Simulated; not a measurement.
# Ta: single points about a listed cell, part 2 of 2

How do energy, forces, pressure and gap of Ta change under moves of single atoms, random distortions, further strains and shifts, swapped elements, distortions that keep the symmetry, other functionals? Each case is one self-consistent run.

DFT PBE, scalar-relativistic, plane waves, PAW. The steps go on from the part before.

### 6 One element swapped, cell strained: Ta → V, first probe

The change: V takes all sites of Ta, and lengths are scaled by 0.940 as a first guess of the size; strain xx, yy, zz, yz, xz, xy = +2.1, +2.1, +2.1, +0.0, +0.0, +0.0 %.

input.yaml

```yaml
crystal:
  lattice:
    - [2.7829215055, 0.0, 0.0]
    - [-1.3914607528, 2.4100807205, 0.0]
    - [0.0, 0.0, 4.9570657344]
  atoms:
    - { symbol: V, position: [0.66666667, 0.33333333, 0.75], spin: 2.0 }
    - { symbol: V, position: [0.33333333, 0.66666667, 0.25], spin: 2.0 }
basis:
  ecutwfc: 420
kpoints:
  mp_grid: { grid: [9, 9, 4] }
hamiltonian:
  xc: pbe
scf:
  occupations: { method: gaussian, width: 0.1 }
  lower_state_search: "off"
output:
  forces: true
  stress: true
  eigenvalues: true
  populations: true
magnetization:
  spin_polarized: true
```

Launch:

```console
dft run input.yaml --threads 1 --pin off --max-ram 1331MiB --backend cpu --events-out ev --progress --plain --runs-dir out
```

The log of the run (excerpt; [...] marks lines left out):

```text
Warning: RAYON_NUM_THREADS=1 ignored (pool sized by the plan → 1); use --threads N
[...]
Pseudopotentials: kind: paw
Pseudopotential: V, paw, valence charge 13, recommended cutoff 420 eV (normal), V.paw
Functional definition: PBE
[...]
Crystal: 2 atoms, lattice volume = 33.247 Å³
Basis set: ecut = 420 eV, 665 PW (Γ), exchange–correlation on 40×40×72 points (8 copies of the dense FFT grid, shifted against one another)
Bands: 19, of which v1, the nominal top of the filled ones, is band 13 counted from 1 (12 counted from 0)
Symmetry: 24 space group operations
Space group: P63/mmc (ITA 194), of the structure as read, at distance tolerance 3.2e-5 Å
Magnetic group: BNS 194.263 (UNI 1493), of the structure as read, at distance tolerance 3.2e-5 Å
k-points: 36 of 324
[...]
Starting moments: Σ|m| = 4 μB on 2 of 2 sites
[...]
SCF iter   1: F=—  HF=-5823.685088 eV  |F-HF|=—  |Δ(HF+E_count)|=         —  Δρ=1.10e-1 (↑1.10e-1 ↓5.21e-2)  dr2=1.51e0  dr2_m=1.90e0  M=2.393 μB ∫|m|=2.393 μB  β_m=0.30  ethr=3.10e-3  ⟨swp⟩=3.6  Hψ=4907  notcnv=0
[...]
WARN: the starting moments were not kept: the SCF closed with an absolute magnetisation of 2.8e-5 μB, where they sum to 4 μB in size (2 sites). That is at most 0.1 of that sum. Measured as dr2_m measures the in/out step, that magnetisation stands 2.3e-10 eV from none, at or under the [...]
Spin contamination: 0.0000 ħ² per cell (⟨S²⟩ above its minimum at these occupations)
Per-site moments (μB) at R_I (Å): [(1.2107623359884467e-5, 1.1479551210185035), (1.2107623359835739e-5, 1.1479551210185035)]
Free energy (F): -5823.879054 eV
[...]
E sigma→0 (E₀):  -5823.868425 eV
Entropy (-TS):   -0.021257 eV (-10.628 meV/atom)
Fermi energy:    13.137029 eV
[...]
--- Forces (eV/Å), atoms counted from 1 ---
  atom   1  V     -0.00000000     0.00000000     0.00000000
  atom   2  V      0.00000000    -0.00000000     0.00000000
[...]
--- Stress (GPa, compression-positive) ---
      -23.092605      -0.000000       0.000000
       -0.000000     -23.092605       0.000000
        0.000000       0.000000     -20.442858
  P = ⅓ Tr σ = -22.2094 GPa (-222.094 kbar)
--- Band table (eV; the first three rows and the last of 72) ---
  k-point 0 ↑: bands = ["-51.0499", "-50.9968", "-25.0088", "-24.6513", "-24.6019", "-24.6019", "-24.5660", "-24.5660", "6.8017", "10.1649", "12.8137", "12.8786", "13.4189", "13.4189", "13.6745", "13.6745", "14.5430", "14.5430", "15.4049"]
[...]
--- Löwdin populations: 2 sites ---
  site symbol       q [e]    m [muB]
     0      V     12.8335     0.0000
     1      V     12.8335     0.0000
  spilling = 0.012809 (of n_electrons = 26.000000)
```

Wall time 13 s (1 thread of an x86-64 CPU, shared host); peak memory 0.33 GiB.

Site by site:

| atom | Löwdin electrons |
| --- | --- |
| V1 | 12.83 |
| V2 | 12.83 |

The Löwdin counts miss 0.33 of the 26 electrons, which the atomic orbitals do not span, so they are no charges.

### 7 Substitution of an element, cell strained: Ta → V

input.yaml

```yaml
crystal:
  lattice:
    - [2.7829215055, 0.0, 0.0]
    - [-1.3914607528, 2.4100807205, 0.0]
    - [0.0, 0.0, 4.9570657344]
  atoms:
    - { symbol: V, position: [0.66666667, 0.33333333, 0.75] }
    - { symbol: V, position: [0.33333333, 0.66666667, 0.25] }
basis:
  ecutwfc: 420
kpoints:
  mp_grid: { grid: [18, 18, 8] }
hamiltonian:
  xc: pbe
scf:
  occupations: { method: gaussian, width: 0.1 }
output:
  forces: true
  stress: true
  eigenvalues: true
  populations: true
```

Launch:

```console
dft run input.yaml --threads 1 --pin off --max-ram 1331MiB --backend cpu --events-out ev --progress --plain --runs-dir out
```

The log of the run (excerpt; [...] marks lines left out):

```text
Warning: RAYON_NUM_THREADS=1 ignored (pool sized by the plan → 1); use --threads N
[...]
Pseudopotentials: kind: paw
Pseudopotential: V, paw, valence charge 13, recommended cutoff 420 eV (normal), V.paw
Functional definition: PBE
[...]
Crystal: 2 atoms, lattice volume = 33.247 Å³
Basis set: ecut = 420 eV, 665 PW (Γ), exchange–correlation on 40×40×72 points (8 copies of the dense FFT grid, shifted against one another)
Bands: 17, of which v1, the nominal top of the filled ones, is band 13 counted from 1 (12 counted from 0)
Symmetry: 24 space group operations
Space group: P63/mmc (ITA 194), of the structure as read, at distance tolerance 3.2e-5 Å
k-points: 185 of 2592
[...]
SCF iter   1: F=—  HF=-5823.873919 eV  |F-HF|=—  |Δ(HF+E_count)|=         —  Δρ=4.13e-3  dr2=2.38e-3  ethr=1.77e-3  ⟨swp⟩=3.5  Hψ=11539  notcnv=0
[...]
SCF iter   6: F=-5823.873276 eV  HF=-5823.873276 eV  |F-HF|=5.00e-9  |Δ(HF+E_count)|=   1.51e-7  Δρ=7.53e-6  dr2=1.13e-8  ethr=3.85e-10  ⟨swp⟩=5.0  Hψ=12880  notcnv=0
[...]
SCF converged after 6 iterations
Free energy (F): -5823.873276 eV
[...]
E sigma→0 (E₀):  -5823.861979 eV
Entropy (-TS):   -0.022594 eV (-11.297 meV/atom)
Fermi energy:    13.147955 eV
[...]
--- Forces (eV/Å), atoms counted from 1 ---
  atom   1  V     -0.00000000     0.00000000     0.00000000
  atom   2  V      0.00000000    -0.00000000     0.00000000
[...]
--- Stress (GPa, compression-positive) ---
      -22.789662      -0.000000       0.000000
       -0.000000     -22.789662       0.000000
        0.000000       0.000000     -20.826371
  P = ⅓ Tr σ = -22.1352 GPa (-221.352 kbar)
--- Band table (eV; the first three rows and the last of 185) ---
  k-point 0: bands = ["-51.0460", "-50.9929", "-25.0155", "-24.6580", "-24.5929", "-24.5929", "-24.5569", "-24.5569", "6.8019", "10.1675", "12.8105", "12.8734", "13.4288", "13.4288", "13.6846", "13.6846", "14.5423"]
[...]
--- Löwdin populations: 2 sites ---
  site symbol       q [e]
     0      V     12.8358
     1      V     12.8358
  spilling = 0.012633 (of n_electrons = 26.000000)
```

It took 13 s on 1 thread of an x86-64 CPU, shared host; peak memory 0.38 GiB.

Site by site:

| atom | Löwdin electrons |
| --- | --- |
| V1 | 12.84 |
| V2 | 12.84 |

The Löwdin counts miss 0.33 of the 26 electrons, which the atomic orbitals do not span, so they are no charges.

### 8 A random distortion, cell strained

Against the listed cell: strain xx, yy, zz, yz, xz, xy = +1.5, +1.2, +1.8, -0.1, +0.4, -0.5 %; atoms moved by 0.10 Å root mean square, at most 0.10 Å.

input.yaml

```yaml
crystal:
  lattice:
    - [2.9438196462, -0.0145018604, 0.0115144771]
    - [-1.4844688026, 2.5500423868, -0.0081183267]
    - [0.0205101078, -0.0048562976, 5.2576653871]
  atoms:
    - { symbol: Ta, position: [0.6296245956, 0.308932462, 0.7562811225] }
    - { symbol: Ta, position: [0.3703754044, 0.691067538, 0.2437188775] }
basis:
  ecutwfc: 420
kpoints:
  mp_grid: { grid: [14, 14, 8] }
hamiltonian:
  xc: pbe
scf:
  occupations: { method: gaussian, width: 0.1 }
output:
  forces: true
  stress: true
  eigenvalues: true
  populations: true
```

Launch:

```console
dft run input.yaml --threads 1 --pin off --max-ram 1331MiB --backend cpu --events-out ev --progress --plain --runs-dir out
```

The log of the run (excerpt; [...] marks lines left out):

```text
Warning: RAYON_NUM_THREADS=1 ignored (pool sized by the plan → 1); use --threads N
[...]
Pseudopotentials: kind: paw
Pseudopotential: Ta, paw, valence charge 13, recommended cutoff 420 eV (normal), Ta.paw
Functional definition: PBE
[...]
Crystal: 2 atoms, lattice volume = 39.355 Å³
Basis set: ecut = 420 eV, 751 PW (Γ), exchange–correlation on 40×40×72 points (8 copies of the dense FFT grid, shifted against one another)
Bands: 17, of which v1, the nominal top of the filled ones, is band 13 counted from 1 (12 counted from 0)
Symmetry: 2 space group operations
Space group: P-1 (ITA 2), of the structure as read, at distance tolerance 3.4e-5 Å
k-points: 788 of 1568
[...]
SCF iter   1: F=—  HF=-19863.911310 eV  |F-HF|=—  |Δ(HF+E_count)|=         —  Δρ=5.78e-3  dr2=8.43e-3  ethr=1.77e-3  ⟨swp⟩=5.2  Hψ=60116  notcnv=0
[...]
SCF iter   6: F=-19863.909983 eV  HF=-19863.909983 eV  |F-HF|=2.07e-9  |Δ(HF+E_count)|=   1.54e-9  Δρ=4.92e-6  dr2=5.34e-9  ethr=3.85e-10  ⟨swp⟩=4.3  Hψ=43218  notcnv=0
[...]
SCF converged after 6 iterations
Free energy (F): -19863.909983 eV
[...]
E sigma→0 (E₀):  -19863.902970 eV
Entropy (-TS):   -0.014026 eV (-7.013 meV/atom)
Fermi energy:    17.216553 eV
[...]
--- Forces (eV/Å), atoms counted from 1 ---
  atom   1  Ta    -0.29137061    -0.12654422    -0.56608950
  atom   2  Ta     0.29137061     0.12654422     0.56608950
[...]
--- Stress (GPa, compression-positive) ---
       -9.629708      -1.894414       0.775164
       -1.894414      -5.191118       0.190985
        0.775164       0.190985      -9.259985
  P = ⅓ Tr σ = -8.0269 GPa (-80.269 kbar)
--- Band table (eV; the first three rows and the last of 788) ---
  k-point 0: bands = ["-50.4297", "-50.3807", "-17.3062", "-16.6008", "-16.4956", "-16.4618", "-16.4319", "-16.3894", "9.2879", "12.5071", "16.5913", "17.0507", "17.6862", "18.0599", "18.2997", "18.4991", "19.7449"]
[...]
--- Löwdin populations: 2 sites ---
  site symbol       q [e]
     0     Ta     12.8933
     1     Ta     12.8933
  spilling = 0.008209 (of n_electrons = 26.000000)
```

Run time: 64 s. Hardware: 1 thread of an x86-64 CPU, shared host; peak memory 0.65 GiB.

Per atom:

| atom | Löwdin electrons |
| --- | --- |
| Ta1 | 12.89 |
| Ta2 | 12.89 |

The Löwdin counts miss 0.21 of the 26 electrons, which the atomic orbitals do not span, so they are no charges.

Sizes of the forces (eV/Å): Ta1 0.65, Ta2 0.65.

### 9 Results

What follows sums up all 2 parts.

| step | case | energy (meV/atom) | pressure (GPa) | largest force (eV/Å) | gap on the mesh (eV) |
| --- | --- | --- | --- | --- | --- |
| 2 | a single atom displaced | +0.0 | -0.3 | 0.91 | 0.00 |
| 3 | another functional, on a distorted cell: r2SCAN | n/a | -4.8 | 0.00 | 0.00 |
| 4 | a change within the space group | +84.2 | 20.1 | 0.00 | 0.00 |
| 5 | a change within the space group | +12.9* | -7.7 | 0.00 | 0.00 |
| 7 | substitution of an element, cell strained: Ta → V | n/a | -22.1 | 0.00 | 0.00 |
| 8 | a random distortion, cell strained | +7.7* | -8.0 | 0.65 | 0.00 |

Energies are counted from step 2, with the smearing taken to zero; a star marks another k mesh, which can shift energies by itself, so starred rows don't rank against the others. Other atoms or functionals have another zero of energy (n/a). A gap of 0.00 means none on the mesh at this level.

What this shows: Among the distorted cells of the listed formula and level the largest force, 0.91 eV/Å, comes in step 2, shared by 2 atoms. The pressure is 20.1 GPa in the smallest cell and -8.0 GPa in the largest; between them shape and moved atoms count too. The distorted cells of the listed formula and level show no gap on the mesh. The runs treat Ta without spin-orbit coupling.
